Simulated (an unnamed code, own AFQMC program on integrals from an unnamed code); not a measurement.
# SnF₂ (singlet): quantum Monte Carlo beside coupled cluster, def2-SVP

How near does AFQMC come to the top of the ladder for SnF₂ (singlet)?

Program: unnamed code, Gaussian basis, and an in-house AFQMC program on its integrals; all values are calculated. Level of theory: def2-SVP, frozen cores. These are calculated values, not measurements.

To be run: PBE (unrestricted); r2SCAN (unrestricted); PBE0 (unrestricted); B3LYP (unrestricted); wB97M-V (unrestricted); B2PLYP (unrestricted); CCSD(T) on RHF; CCSDT(Q) on RHF; CCSD(T) on RHF; CCSD(T) on RHF; PBE (unrestricted); r2SCAN (unrestricted); PBE0 (unrestricted); B3LYP (unrestricted); wB97M-V (unrestricted); B2PLYP (unrestricted); Phaseless AFQMC, CISD trial on RHF; Phaseless AFQMC, single-determinant trial on RHF; Free-projection AFQMC, CISD trial on RHF; UHF.

## 1. The system

The geometry is a PBE0/def2-TZVP stationary point (not a proven minimum). No spin-orbit coupling is included. Elements past krypton take def2 core potentials.

3 atoms, charge 0, spin multiplicity 1.

Atoms are counted from 1 here; the program's logs count them from 0.

Bond lengths: Sn1–F2 1.932 Å, Sn1–F3 1.932 Å. Angles: F2–Sn1–F3 95.8°.

Coordinates:

```xyz
3
F2Sn
Sn    0.0000   -0.3140    0.0000
F     0.0000    0.9810   -1.4340
F     0.0000    0.9810    1.4340
```

## 2. PBE (unrestricted)

in.yaml

```yaml
crystal:
  periodic: [false, false, false]
  atoms:
    - {symbol: Sn, position_ang: [0.000000, -0.313993, 0.000000]}
    - {symbol: F, position_ang: [0.000000, 0.980982, -1.433988]}
    - {symbol: F, position_ang: [0.000000, 0.980980, 1.433989]}
basis:
  gaussian: {orbitals: def2-SVP}
magnetization: {spin_polarized: true, initial_magnetization: 0}
hamiltonian: {xc: {name: PBE}}
output: {orbitals: {seedname: orbitals}}
```

Command:

```sh
$ dft run in.yaml --threads 1 --pin off --events-out ev --progress --plain --max-ram 1843MiB
```

Standard output:

```text
Functional definition: PBE
  name "PBE"
  cite "Perdew, Burke & Ernzerhof, Phys. Rev. Lett. 77, 3865 (1996) doi:10.1103/PhysRevLett.77.3865"
  parent pbe
  parameter kappa = 0.804
  parameter beta = 0.06672455060314922
  exchange = pbe_x(kappa = kappa, mu = beta*pi^2/3)
  correlation = pbe_c(beta = beta)
587 factors; their error is unknown
mean field evaluation 1: about -11252.5133 eV, gradient 3.9e1 eV
mean field evaluation 2: about -11180.0767 eV, gradient 1.4e2 eV
mean field evaluation 4: about -11257.6640 eV, gradient 3.3e0 eV
mean field evaluation 8: about -11257.7186 eV, gradient 5.1e-3 eV
mean field evaluation 16: about -11257.6974 eV, gradient 1.5e-5 eV
mean field -11257.69738838 eV, -413.7127482814 hartree, gradient 1.5e-5 eV, S^2 0.000000; 0 other end points of the search recorded, 0 dependent functions left out
reference -11257.69741826 eV, -413.7127493798 hartree; 20, 20 occupied and 34, 34 virtual orbitals, 587 factors
Total energy: -11257.69741826 eV, -413.7127493798 hartree
```

It took 1.3 s on 1 thread of AMD EPYC 7R32 (Zen 2), shared host.

From the report: ⟨S²⟩ of the determinant 0.000 (pure singlet: 0.00).

## 3. r2SCAN (unrestricted)

Changes to in.yaml since step 2:

```diff
@@ -9,3 +9,2 @@
 magnetization: {spin_polarized: true, initial_magnetization: 0}
-hamiltonian: {xc: {name: PBE}}
-output: {orbitals: {seedname: orbitals}}
+hamiltonian: {xc: {name: r2SCAN}}
```

The command is unchanged.

Standard output:

```text
Functional definition: r2SCAN
  name "r2SCAN"
  cite "Furness, Kaplan, Ning, Perdew & Sun, J. Phys. Chem. Lett. 11, 8208 (2020) doi:10.1021/acs.jpclett.0c02405"
  cite "Furness, Kaplan, Ning, Perdew & Sun, J. Phys. Chem. Lett. 11, 9248 (2020) doi:10.1021/acs.jpclett.0c03077"
  parent r2scan
  parameter k0 = 0.174
  parameter k1 = 0.065
  parameter a1 = 4.9479
  exchange = r2scan_x(k0 = k0, k1 = k1, a1 = a1)
  correlation = r2scan_c
587 factors; their error is unknown
mean field evaluation 1: about -11257.8257 eV, gradient 3.7e1 eV
mean field evaluation 2: about -11207.4020 eV, gradient 1.2e2 eV
mean field evaluation 4: about -11262.6455 eV, gradient 2.1e0 eV
mean field evaluation 8: about -11262.6473 eV, gradient 6.2e-3 eV
mean field -11262.64725498 eV, -413.8946525241 hartree, gradient 9.5e-6 eV, S^2 0.000000; 0 other end points of the search recorded, 0 dependent functions left out
reference -11262.64726628 eV, -413.8946529392 hartree; 20, 20 occupied and 34, 34 virtual orbitals, 587 factors
Total energy: -11262.64726628 eV, -413.8946529392 hartree
```

It took 2.4 s on 1 thread of AMD EPYC 7R32 (Zen 2), shared host.

From the report: ⟨S²⟩ of the determinant 0.000 (pure singlet: 0.00).

## 4. PBE0 (unrestricted)

Changes to in.yaml since step 3:

```diff
@@ -9,2 +9,3 @@
 magnetization: {spin_polarized: true, initial_magnetization: 0}
-hamiltonian: {xc: {name: r2SCAN}}
+hamiltonian: {xc: {name: PBE0}}
+output: {orbitals: {seedname: orbitals}}
```

Launched as before.

Standard output:

```text
Functional definition: PBE0
  name "PBE0"
  cite "Adamo & Barone, J. Chem. Phys. 110, 6158 (1999) doi:10.1063/1.478522"
  cite "Perdew, Burke & Ernzerhof, Phys. Rev. Lett. 77, 3865 (1996) doi:10.1103/PhysRevLett.77.3865"
  parent pbe
  parameter a = 0.25
  parameter kappa = 0.804
  parameter beta = 0.06672455060314922
  exchange = (1 - a)*pbe_x(kappa = kappa, mu = beta*pi^2/3) + a*exact_x
  correlation = pbe_c(beta = beta)
594 factors; integrals over basis functions are off by at most 1.8e-4 eV
mean field evaluation 1: about -11253.0540 eV, gradient 3.6e1 eV
mean field evaluation 2: about -11231.9409 eV, gradient 8.6e1 eV
mean field evaluation 4: about -11257.6149 eV, gradient 8.1e-1 eV
mean field evaluation 8: about -11257.6647 eV, gradient 1.8e-2 eV
mean field evaluation 16: about -11257.6647 eV, gradient 4.9e-6 eV
mean field -11257.66468458 eV, -413.7115464390 hartree, gradient 4.7e-6 eV, S^2 0.000000; 0 other end points of the search recorded, 0 dependent functions left out
reference -11257.66470690 eV, -413.7115472592 hartree; 20, 20 occupied and 34, 34 virtual orbitals, 594 factors
Total energy: -11257.66470690 eV, -413.7115472592 hartree
```

Wall time 1.7 s (1 thread of AMD EPYC 7R32 (Zen 2), shared host).

From the report: ⟨S²⟩ of the determinant 0.000 (pure singlet: 0.00).

## 5. B3LYP (unrestricted)

Changes to in.yaml since step 4:

```diff
@@ -9,3 +9,2 @@
 magnetization: {spin_polarized: true, initial_magnetization: 0}
-hamiltonian: {xc: {name: PBE0}}
-output: {orbitals: {seedname: orbitals}}
+hamiltonian: {xc: {name: B3LYP}}
```

Launched as before.

Standard output (excerpt; [...] marks lines left out):

```text
Functional definition: B3LYP
  name "B3LYP"
  cite "Stephens, Devlin, Chabalowski & Frisch, J. Phys. Chem. 98, 11623 (1994) doi:10.1021/j100096a001"
  cite "Becke, Phys. Rev. A 38, 3098 (1988) doi:10.1103/PhysRevA.38.3098"
  cite "Lee, Yang & Parr, Phys. Rev. B 37, 785 (1988) doi:10.1103/PhysRevB.37.785"
  cite "Vosko, Wilk & Nusair, Can. J. Phys. 58, 1200 (1980) doi:10.1139/p80-159"
[...]
594 factors; integrals over basis functions are off by at most 1.8e-4 eV
[...]
mean field -11264.71431331 eV, -413.9706155167 hartree, gradient 2.5e-5 eV, S^2 0.000000; 0 other end points of the search recorded, 0 dependent functions left out
reference -11264.71449347 eV, -413.9706221372 hartree; 20, 20 occupied and 34, 34 virtual orbitals, 594 factors
Total energy: -11264.71449347 eV, -413.9706221372 hartree
```

Wall time 1.6 s (1 thread of AMD EPYC 7R32 (Zen 2), shared host).

From the report: ⟨S²⟩ of the determinant 0.000 (pure singlet: 0.00).

## 6. wB97M-V (unrestricted)

Changes to in.yaml since step 5:

```diff
@@ -9,2 +9,3 @@
 magnetization: {spin_polarized: true, initial_magnetization: 0}
-hamiltonian: {xc: {name: B3LYP}}
+hamiltonian: {xc: {name: wB97M-V}}
+output: {orbitals: {seedname: orbitals}}
```

Launched as before.

Standard output (excerpt; [...] marks lines left out):

```text
Functional definition: wB97M-V
  name "wB97M-V"
  cite "Mardirossian & Head-Gordon, J. Chem. Phys. 144, 214110 (2016) doi:10.1063/1.4952647"
  cite "Becke, J. Chem. Phys. 107, 8554 (1997) doi:10.1063/1.475007"
  cite "Vydrov & Van Voorhis, J. Chem. Phys. 133, 244103 (2010) doi:10.1063/1.3521275"
  # Of w^i u^j: cxij and so on, Table III.
[...]
  gx(w, u) = 1 - cx + cx01*u + cx10*w
  gss(w, u) = css00 + css04*u^4 + css10*w + css20*w^2 + css43*w^4*u^3
  gos(w, u) = cos00 + cos10*w + (cos20 + cos21*u)*w^2 + (cos60 + cos61*u)*w^6
[...]
      + integral(e_c_pw_mod_opposite_spin*gos(b97_w_opposite, b97_u_opposite)) + vv10(b, c)
594 factors; integrals over basis functions are off by at most 1.8e-4 eV
131 factors; integrals over basis functions are off by at most 2.6e-6 eV
[...]
mean field -11260.07921307 eV, -413.8002787245 hartree, gradient 3.3e-5 eV, S^2 0.000000; 0 other end points of the search recorded, 0 dependent functions left out
reference -11260.07924826 eV, -413.8002800176 hartree; 20, 20 occupied and 34, 34 virtual orbitals, 594 factors
Total energy: -11260.07924826 eV, -413.8002800176 hartree
```

Run time: 6 s. Hardware: 1 thread of AMD EPYC 7R32 (Zen 2), shared host; peak memory 0.25 GiB.

From the report: ⟨S²⟩ of the determinant 0.000 (pure singlet: 0.00).

## 7. B2PLYP (unrestricted)

Changes to in.yaml since step 6:

```diff
@@ -9,3 +9,3 @@
 magnetization: {spin_polarized: true, initial_magnetization: 0}
-hamiltonian: {xc: {name: wB97M-V}}
-output: {orbitals: {seedname: orbitals}}
+hamiltonian: {xc: {name: B2PLYP}}
+correlation: {electrons: outside_noble_gas}
```

Same command.

Standard output (excerpt; [...] marks lines left out):

```text
Functional definition: B2PLYP
  name "B2PLYP"
  cite "Grimme, J. Chem. Phys. 124, 034108 (2006) doi:10.1063/1.2148954"
  cite "Becke, Phys. Rev. A 38, 3098 (1988) doi:10.1103/PhysRevA.38.3098"
  cite "Lee, Yang & Parr, Phys. Rev. B 37, 785 (1988) doi:10.1103/PhysRevB.37.785"
[...]
594 factors; integrals over basis functions are off by at most 1.8e-4 eV
[...]
mean field -11247.23194052 eV, -413.3281501665 hartree, gradient 9.3e-7 eV, S^2 0.000000; 0 other end points of the search recorded, 0 dependent functions left out
11 core orbitals not correlated, not the lowest: weight in the atoms' cores, before any rotation towards them, 0.673 or more for the frozen orbitals, at most 0.322 for the correlated occupied ones
reference -11247.23205414 eV, -413.3281543419 hartree; 9, 9 occupied and 34, 34 virtual orbitals, 594 factors
second order -14.77355193 eV of doubles, -0.00000000 eV of singles
Total energy: -11251.22091316 eV, -413.4747422071 hartree
```

Run time: 1.9 s. Hardware: 1 thread of AMD EPYC 7R32 (Zen 2), shared host.

From the report: ⟨S²⟩ of the determinant 0.000 (pure singlet: 0.00).

## 8. CCSD(T) on RHF

Changes to in.yaml since step 7:

```diff
@@ -8,4 +8,3 @@
   gaussian: {orbitals: def2-SVP}
-magnetization: {spin_polarized: true, initial_magnetization: 0}
-hamiltonian: {xc: {name: B2PLYP}}
-correlation: {electrons: outside_noble_gas}
+magnetization: {spin_polarized: false}
+correlation: {method: ccsd_t, electrons: outside_noble_gas, hamiltonian_folder: ham}
```

Same command.

Standard output (excerpt; [...] marks lines left out):

```text
Functional definition: HF
  name "HF"
  cite "Fock, Z. Phys. 61, 126 (1930) doi:10.1007/BF01340294"
  parent pbe
[...]
594 factors; integrals over basis functions are off by at most 1.8e-4 eV
[...]
mean field -11214.70365230 eV, -412.1327576230 hartree, gradient 1.6e-6 eV, S^2 0.000000; 0 other end points of the search recorded, 0 dependent functions left out
11 core orbitals not correlated, not the lowest: weight in the atoms' cores, before any rotation towards them, 0.780 or more for the frozen orbitals, at most 0.215 for the correlated occupied ones
reference -11214.70365230 eV, -412.1327576230 hartree; 9, 9 occupied and 34, 34 virtual orbitals, 594 factors
second order -12.05452528 eV of doubles, -0.00000000 eV of singles
cycle   1  -11.86836530 eV  change    1.9e-1 eV  update   1.1e-1
[...]
cycle  11  -12.27955490 eV  change    4.6e-6 eV  update   3.7e-6
perturbative correction -0.21909065 eV, -0.0080514327 hartree
Total energy: -11227.20229785 eV, -412.5920743749 hartree
```

Run time: 1.1 s. Hardware: 1 thread of AMD EPYC 7R32 (Zen 2), shared host.

From the report: correlation -12.4986 eV; T1 0.019; largest double amplitude 0.09.

This run also writes the integrals to the folder ham.

## 9. CCSDT(Q) on RHF

Changes to in.yaml since step 8:

```diff
@@ -9,2 +9,2 @@
 magnetization: {spin_polarized: false}
-correlation: {method: ccsd_t, electrons: outside_noble_gas, hamiltonian_folder: ham}
+correlation: {method: ccsdt_q, electrons: outside_noble_gas}
```

Launched as before.

Standard output (excerpt; [...] marks lines left out):

```text
Functional definition: HF
  name "HF"
  cite "Fock, Z. Phys. 61, 126 (1930) doi:10.1007/BF01340294"
  parent pbe
[...]
1062 factors; integrals over basis functions are off by at most 1.6e-7 eV
[...]
mean field -11214.70407505 eV, -412.1327731587 hartree, gradient 2.1e-6 eV, S^2 0.000000; 0 other end points of the search recorded, 0 dependent functions left out
11 core orbitals not correlated, not the lowest: weight in the atoms' cores, before any rotation towards them, 0.780 or more for the frozen orbitals, at most 0.215 for the correlated occupied ones
reference -11214.70407505 eV, -412.1327731587 hartree; 9, 9 occupied and 34, 34 virtual orbitals, 1062 factors
second order -12.05458262 eV of doubles, -0.00000000 eV of singles
cycle   1  -11.86839988 eV  change    1.9e-1 eV  update   1.2e-1
[...]
cycle  16  -12.51391800 eV  change    1.3e-6 eV  update   1.1e-6
perturbative correction -0.03600428 eV, -0.0013231327 hartree
Total energy: -11227.25399733 eV, -412.5939742958 hartree
```

It took 30 s on 1 thread of AMD EPYC 7R32 (Zen 2), shared host; peak memory 0.5 GiB.

From the report: correlation -12.5499 eV; T1 0.019; largest double amplitude 0.10.

## 10. CCSD(T) on RHF

Changes to in.yaml since step 9:

```diff
@@ -7,4 +7,4 @@
 basis:
-  gaussian: {orbitals: def2-SVP}
+  gaussian: {orbitals: def2-TZVPP}
 magnetization: {spin_polarized: false}
-correlation: {method: ccsdt_q, electrons: outside_noble_gas}
+correlation: {method: ccsd_t, electrons: outside_noble_gas}
```

The command is unchanged.

Standard output (excerpt; [...] marks lines left out):

```text
Functional definition: HF
  name "HF"
  cite "Fock, Z. Phys. 61, 126 (1930) doi:10.1007/BF01340294"
  parent pbe
[...]
894 factors; integrals over basis functions are off by at most 9.5e-4 eV
[...]
mean field -11222.15499192 eV, -412.4065893034 hartree, gradient 4.4e-6 eV, S^2 0.000000; 0 other end points of the search recorded, 0 dependent functions left out
11 core orbitals not correlated, not the lowest: weight in the atoms' cores, before any rotation towards them, 0.846 or more for the frozen orbitals, at most 0.149 for the correlated occupied ones
reference -11222.15499192 eV, -412.4065893034 hartree; 9, 9 occupied and 92, 92 virtual orbitals, 894 factors
second order -16.10892933 eV of doubles, -0.00000000 eV of singles
cycle   1  -15.65738815 eV  change    4.5e-1 eV  update   1.1e-1
[...]
cycle  11  -16.13619195 eV  change    1.6e-5 eV  update   4.2e-6
perturbative correction -0.50645925 eV, -0.0186120343 hartree
Total energy: -11238.79764312 eV, -413.0181954542 hartree
```

It took 6 s on 1 thread of AMD EPYC 7R32 (Zen 2), shared host; peak memory 0.39 GiB.

From the report: correlation -16.6427 eV; T1 0.017; largest double amplitude 0.09.

## 11. CCSD(T) on RHF

Changes to in.yaml since step 10:

```diff
@@ -7,3 +7,3 @@
 basis:
-  gaussian: {orbitals: def2-TZVPP}
+  gaussian: {orbitals: "def2-QZVPP.json"}
 magnetization: {spin_polarized: false}
```

Same command.

Standard output (excerpt; [...] marks lines left out):

```text
Functional definition: HF
  name "HF"
  cite "Fock, Z. Phys. 61, 126 (1930) doi:10.1007/BF01340294"
  parent pbe
[...]
1252 factors; integrals over basis functions are off by at most 8.9e-4 eV
[...]
mean field -11222.51311392 eV, -412.4197500438 hartree, gradient 1.6e-6 eV, S^2 0.000000; 0 other end points of the search recorded, 0 dependent functions left out
11 core orbitals not correlated, not the lowest: weight in the atoms' cores, before any rotation towards them, 0.848 or more for the frozen orbitals, at most 0.147 for the correlated occupied ones
reference -11222.51311392 eV, -412.4197500438 hartree; 9, 9 occupied and 176, 176 virtual orbitals, 1252 factors
second order -17.66947007 eV of doubles, -0.00000000 eV of singles
cycle   1  -17.05700406 eV  change    6.1e-1 eV  update   1.1e-1
[...]
cycle  12  -17.55217637 eV  change   -1.2e-6 eV  update   1.8e-6
perturbative correction -0.61674224 eV, -0.0226648592 hartree
Total energy: -11240.68203253 eV, -413.0874454874 hartree
```

Run time: 23 s. Hardware: 1 thread of AMD EPYC 7R32 (Zen 2), shared host; peak memory 1.2 GiB.

From the report: correlation -18.1689 eV; T1 0.016; largest double amplitude 0.08.

## 12. PBE (unrestricted)

in.yaml

```yaml
crystal:
  periodic: [false, false, false]
  atoms:
    - {symbol: Sn, position_ang: [0.000000, -0.313993, 0.000000]}
    - {symbol: F, position_ang: [0.000000, 0.980982, -1.433988]}
    - {symbol: F, position_ang: [0.000000, 0.980980, 1.433989]}
basis:
  gaussian: {orbitals: def2-TZVP}
magnetization: {spin_polarized: true, initial_magnetization: 0}
hamiltonian: {xc: {name: PBE}}
output: {orbitals: {seedname: orbitals}}
```

Launched as before.

Standard output:

```text
Functional definition: PBE
  name "PBE"
  cite "Perdew, Burke & Ernzerhof, Phys. Rev. Lett. 77, 3865 (1996) doi:10.1103/PhysRevLett.77.3865"
  parent pbe
  parameter kappa = 0.804
  parameter beta = 0.06672455060314922
  exchange = pbe_x(kappa = kappa, mu = beta*pi^2/3)
  correlation = pbe_c(beta = beta)
700 factors; their error is unknown
mean field evaluation 1: about -11259.2866 eV, gradient 4.4e1 eV
mean field evaluation 2: about -11169.7893 eV, gradient 1.6e2 eV
mean field evaluation 4: about -11265.1027 eV, gradient 4.7e0 eV
mean field evaluation 8: about -11265.1812 eV, gradient 1.5e-1 eV
mean field evaluation 16: about -11265.1812 eV, gradient 6.9e-6 eV
mean field -11265.18121322 eV, -413.9877737717 hartree, gradient 6.9e-6 eV, S^2 0.000000; 0 other end points of the search recorded, 0 dependent functions left out
reference -11265.18125121 eV, -413.9877751679 hartree; 20, 20 occupied and 92, 92 virtual orbitals, 700 factors
Total energy: -11265.18125121 eV, -413.9877751679 hartree
```

Wall time 2.2 s (1 thread of AMD EPYC 7R32 (Zen 2), shared host).

From the report: ⟨S²⟩ of the determinant 0.000 (pure singlet: 0.00).

## 13. r2SCAN (unrestricted)

Changes to in.yaml since step 12:

```diff
@@ -9,3 +9,2 @@
 magnetization: {spin_polarized: true, initial_magnetization: 0}
-hamiltonian: {xc: {name: PBE}}
-output: {orbitals: {seedname: orbitals}}
+hamiltonian: {xc: {name: r2SCAN}}
```

Launched as before.

Standard output:

```text
Functional definition: r2SCAN
  name "r2SCAN"
  cite "Furness, Kaplan, Ning, Perdew & Sun, J. Phys. Chem. Lett. 11, 8208 (2020) doi:10.1021/acs.jpclett.0c02405"
  cite "Furness, Kaplan, Ning, Perdew & Sun, J. Phys. Chem. Lett. 11, 9248 (2020) doi:10.1021/acs.jpclett.0c03077"
  parent r2scan
  parameter k0 = 0.174
  parameter k1 = 0.065
  parameter a1 = 4.9479
  exchange = r2scan_x(k0 = k0, k1 = k1, a1 = a1)
  correlation = r2scan_c
700 factors; their error is unknown
mean field evaluation 1: about -11264.6054 eV, gradient 4.2e1 eV
mean field evaluation 2: about -11202.4147 eV, gradient 1.4e2 eV
mean field evaluation 4: about -11270.1261 eV, gradient 3.3e0 eV
mean field evaluation 8: about -11270.1718 eV, gradient 3.4e-2 eV
mean field evaluation 16: about -11270.1666 eV, gradient 1.1e-5 eV
mean field -11270.16656922 eV, -414.1709822254 hartree, gradient 1.1e-5 eV, S^2 0.000000; 0 other end points of the search recorded, 0 dependent functions left out
reference -11270.16658214 eV, -414.1709827004 hartree; 20, 20 occupied and 92, 92 virtual orbitals, 700 factors
Total energy: -11270.16658214 eV, -414.1709827004 hartree
```

It took 4.8 s on 1 thread of AMD EPYC 7R32 (Zen 2), shared host.

From the report: ⟨S²⟩ of the determinant 0.000 (pure singlet: 0.00).

## 14. PBE0 (unrestricted)

Changes to in.yaml since step 13:

```diff
@@ -9,2 +9,3 @@
 magnetization: {spin_polarized: true, initial_magnetization: 0}
-hamiltonian: {xc: {name: r2SCAN}}
+hamiltonian: {xc: {name: PBE0}}
+output: {orbitals: {seedname: orbitals}}
```

Launched as before.

Standard output:

```text
Functional definition: PBE0
  name "PBE0"
  cite "Adamo & Barone, J. Chem. Phys. 110, 6158 (1999) doi:10.1063/1.478522"
  cite "Perdew, Burke & Ernzerhof, Phys. Rev. Lett. 77, 3865 (1996) doi:10.1103/PhysRevLett.77.3865"
  parent pbe
  parameter a = 0.25
  parameter kappa = 0.804
  parameter beta = 0.06672455060314922
  exchange = (1 - a)*pbe_x(kappa = kappa, mu = beta*pi^2/3) + a*exact_x
  correlation = pbe_c(beta = beta)
773 factors; their error is unknown
mean field evaluation 1: about -11259.8809 eV, gradient 4.0e1 eV
mean field evaluation 2: about -11233.7826 eV, gradient 9.9e1 eV
mean field evaluation 4: about -11264.9646 eV, gradient 1.5e0 eV
mean field evaluation 8: about -11265.0806 eV, gradient 2.7e-2 eV
mean field evaluation 16: about -11265.0806 eV, gradient 1.3e-5 eV
mean field -11265.08059546 eV, -413.9840761374 hartree, gradient 1.3e-5 eV, S^2 0.000000; 0 other end points of the search recorded, 0 dependent functions left out
reference -11265.08062084 eV, -413.9840770699 hartree; 20, 20 occupied and 92, 92 virtual orbitals, 773 factors
Total energy: -11265.08062084 eV, -413.9840770699 hartree
```

Wall time 3 s (1 thread of AMD EPYC 7R32 (Zen 2), shared host).

From the report: ⟨S²⟩ of the determinant 0.000 (pure singlet: 0.00).

## 15. B3LYP (unrestricted)

Changes to in.yaml since step 14:

```diff
@@ -9,3 +9,2 @@
 magnetization: {spin_polarized: true, initial_magnetization: 0}
-hamiltonian: {xc: {name: PBE0}}
-output: {orbitals: {seedname: orbitals}}
+hamiltonian: {xc: {name: B3LYP}}
```

Launched as before.

Standard output (excerpt; [...] marks lines left out):

```text
Functional definition: B3LYP
  name "B3LYP"
  cite "Stephens, Devlin, Chabalowski & Frisch, J. Phys. Chem. 98, 11623 (1994) doi:10.1021/j100096a001"
  cite "Becke, Phys. Rev. A 38, 3098 (1988) doi:10.1103/PhysRevA.38.3098"
  cite "Lee, Yang & Parr, Phys. Rev. B 37, 785 (1988) doi:10.1103/PhysRevB.37.785"
  cite "Vosko, Wilk & Nusair, Can. J. Phys. 58, 1200 (1980) doi:10.1139/p80-159"
[...]
744 factors; their error is unknown
[...]
mean field -11272.26170225 eV, -414.2479769443 hartree, gradient 1.1e-5 eV, S^2 0.000000; 0 other end points of the search recorded, 0 dependent functions left out
reference -11272.26189600 eV, -414.2479840645 hartree; 20, 20 occupied and 92, 92 virtual orbitals, 744 factors
Total energy: -11272.26189600 eV, -414.2479840645 hartree
```

Run time: 3.5 s. Hardware: 1 thread of AMD EPYC 7R32 (Zen 2), shared host.

From the report: ⟨S²⟩ of the determinant 0.000 (pure singlet: 0.00).

(Part 1 of 2 ends here.)
